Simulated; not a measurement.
Molecular dynamics of Hf₄Ti₄B₁₆H

Input file:

```yaml
accuracy: low
crystal:
  lattice:
    - [-3.083614, -5.340977, 0.0]
    - [4.625422, -2.670488, 0.0]
    - [0.0, 0.0, 6.705624]
  atoms:
    - { symbol: Hf, position: [0.75195546, 0.49944224, -0.00039802] }
    - { symbol: Ti, position: [0.75195787, 0.49938727, 0.49932163] }
    - { symbol: B, position: [0.50273677, 0.33170077, 0.73703539] }
    - { symbol: B, position: [0.50241112, 0.33167881, 0.26125873] }
    - { symbol: B, position: [0.50446694, 0.66372508, 0.73978629] }
    - { symbol: B, position: [0.50272609, 0.6648141, 0.26075905] }
    - { symbol: Hf, position: [0.50252863, -0.00118827, -0.00111203] }
    - { symbol: Ti, position: [0.5068643, 0.00143297, 0.49873913] }
    - { symbol: B, position: [0.25196225, 0.83177271, 0.73949202] }
    - { symbol: B, position: [0.25195458, 0.83175903, 0.2565326] }
    - { symbol: B, position: [0.25196304, 0.16795632, 0.74001427] }
    - { symbol: B, position: [0.25195833, 0.16569727, 0.26003003] }
    - { symbol: Hf, position: [0.25196012, 0.49715095, -0.001019] }
    - { symbol: Ti, position: [0.25195839, 0.49086814, 0.4989571] }
    - { symbol: B, position: [0.00118996, 0.33170389, 0.73703459] }
    - { symbol: B, position: [0.00150464, 0.33167773, 0.26125816] }
    - { symbol: B, position: [-0.00053969, 0.66372735, 0.73977812] }
    - { symbol: B, position: [0.00119194, 0.66482188, 0.26076209] }
    - { symbol: Hf, position: [0.001386, -0.00118449, -0.00111412] }
    - { symbol: Ti, position: [-0.00294732, 0.00143112, 0.49873791] }
    - { symbol: B, position: [0.75196318, 0.83167784, 0.73727607] }
    - { symbol: B, position: [0.75195427, 0.83174588, 0.26094365] }
    - { symbol: B, position: [0.75196319, 0.16560222, 0.73740763] }
    - { symbol: B, position: [0.75195631, 0.16570393, 0.26056651] }
    - { symbol: H, position: [0.25194234, 0.82980187, 0.5227609] }
basis:
  ecutwfc: 420.0
kpoints:
  mp_grid: { grid: [2, 3, 2] }
hamiltonian:
  xc: pbe
scf:
  occupations: { method: fermi_dirac, width: 0.002 }
  lower_state_search: "off"
  max_iter: 84
md:
  timestep: 0.75
  n_steps: 130
  ensemble: nvt_langevin
  temperature: 1200.0
  initial_velocities: maxwell_boltzmann
  seed: 195648
  friction: 0.01
```

Run as:

```bash
$ dft run input.yaml --threads 2 --pin off --max-ram 5120MiB --backend cpu --events-out ev --progress --plain --runs-dir out
```

It starts from a relaxed structure.

Output, in part (step lines):

```
md step     0: t =     0.00 fs  T =  1152.0 K  F+E_penalty+E_count = -75417.42276778 eV  E_kin = 3.722688 eV  (8 SCF iters)
md step     1: t =     0.75 fs  T =  1110.1 K  F+E_penalty+E_count = -75417.39142710 eV  E_kin = 3.587337 eV  (7 SCF iters)
md step     2: t =     1.50 fs  T =  1095.6 K  F+E_penalty+E_count = -75417.29484709 eV  E_kin = 3.540391 eV  (7 SCF iters)
md step     3: t =     2.25 fs  T =  1014.0 K  F+E_penalty+E_count = -75417.13737103 eV  E_kin = 3.276849 eV  (8 SCF iters)
md step     4: t =     3.00 fs  T =   923.7 K  F+E_penalty+E_count = -75416.93997129 eV  E_kin = 2.985074 eV  (8 SCF iters)
md step     5: t =     3.75 fs  T =   861.1 K  F+E_penalty+E_count = -75416.72285953 eV  E_kin = 2.782675 eV  (8 SCF iters)
md step     6: t =     4.50 fs  T =   809.9 K  F+E_penalty+E_count = -75416.49079018 eV  E_kin = 2.617035 eV  (7 SCF iters)
md step     7: t =     5.25 fs  T =   741.6 K  F+E_penalty+E_count = -75416.25393588 eV  E_kin = 2.396337 eV  (6 SCF iters)
[... lines left out ...]
md step   130: t =    97.50 fs  T =   815.6 K  F+E_penalty+E_count = -75415.13806648 eV  E_kin = 2.635631 eV  (7 SCF iters)
```

The steps, from the saved trajectory:

| time (fs) | T (K) | potential energy less start (eV) |
| --- | --- | --- |
| 0.0 | 1152 | 0.000 |
| 3.0 | 924 | 0.483 |
| 6.0 | 649 | 1.398 |
| 9.0 | 424 | 2.204 |
| 12.0 | 330 | 2.648 |
| 15.0 | 412 | 2.457 |
| 18.0 | 551 | 2.031 |
| 21.0 | 718 | 1.664 |
| 24.0 | 830 | 1.423 |
| 27.0 | 735 | 1.613 |
| 30.0 | 656 | 2.047 |
| 33.0 | 595 | 2.316 |
| 36.0 | 699 | 2.104 |
| 39.0 | 788 | 1.890 |
| 42.0 | 742 | 1.989 |
| 45.0 | 634 | 2.188 |
| 48.0 | 686 | 2.384 |
| 51.0 | 547 | 2.531 |
| 54.0 | 580 | 2.537 |
| 57.0 | 594 | 2.460 |
| 60.0 | 662 | 2.253 |
| 63.0 | 777 | 2.076 |
| 66.0 | 838 | 2.015 |
| 69.0 | 836 | 2.089 |
| 72.0 | 791 | 2.096 |
| 75.0 | 803 | 2.149 |
| 78.0 | 749 | 2.337 |
| 81.0 | 653 | 2.548 |
| 84.0 | 620 | 2.658 |
| 87.0 | 701 | 2.479 |
| 90.0 | 810 | 2.331 |
| 93.0 | 789 | 2.301 |
| 96.0 | 815 | 2.302 |

The run went to its last step. The mean temperature of the second half is 40 % below the set value. A run of 0.098 ps of so small a system gives no equilibrium averages. The smearing is very narrow for this mesh. Limits of this set-up: coarse k mesh, odd electron count without spin, low accuracy level.

Mean squared displacements from the first frame to the last, about the centre of mass: Hf 0.01 Å², Ti 0.00 Å², B 0.02 Å², H 0.03 Å².

Last frame:

```xyz
25
Lattice="-3.0836 -5.3410 0.0000 4.6254 -2.6705 0.0000 0.0000 0.0000 6.7056" Properties=species:S:1:pos:R:3
Hf 0.104 -5.327 0.039
Ti 0.001 -5.270 3.357
B 0.012 -3.434 4.967
B -0.090 -3.527 1.861
B 1.610 -4.348 5.027
B 1.445 -4.515 1.845
Hf -1.517 -2.615 -0.015
Ti -1.534 -2.623 3.418
B 3.248 -3.425 4.974
B 2.948 -3.583 1.745
B 0.190 -1.628 4.928
B 0.056 -1.831 1.828
Hf 1.597 -2.735 -0.007
Ti 1.494 -2.599 3.431
B 1.606 -0.753 5.010
B 1.519 -0.957 1.696
B 3.084 -1.660 5.033
B 3.142 -1.712 1.737
Hf -0.055 0.041 0.026
Ti 0.024 0.095 3.352
B 1.542 -6.167 4.932
B 1.516 -6.152 1.911
B -1.476 -4.443 4.947
B -1.580 -4.363 1.800
H 3.223 -3.600 3.427
```

Time of the run: 17 min on 2 threads of Arm Neoverse V2 (shared host), peak memory 0.8 GiB.
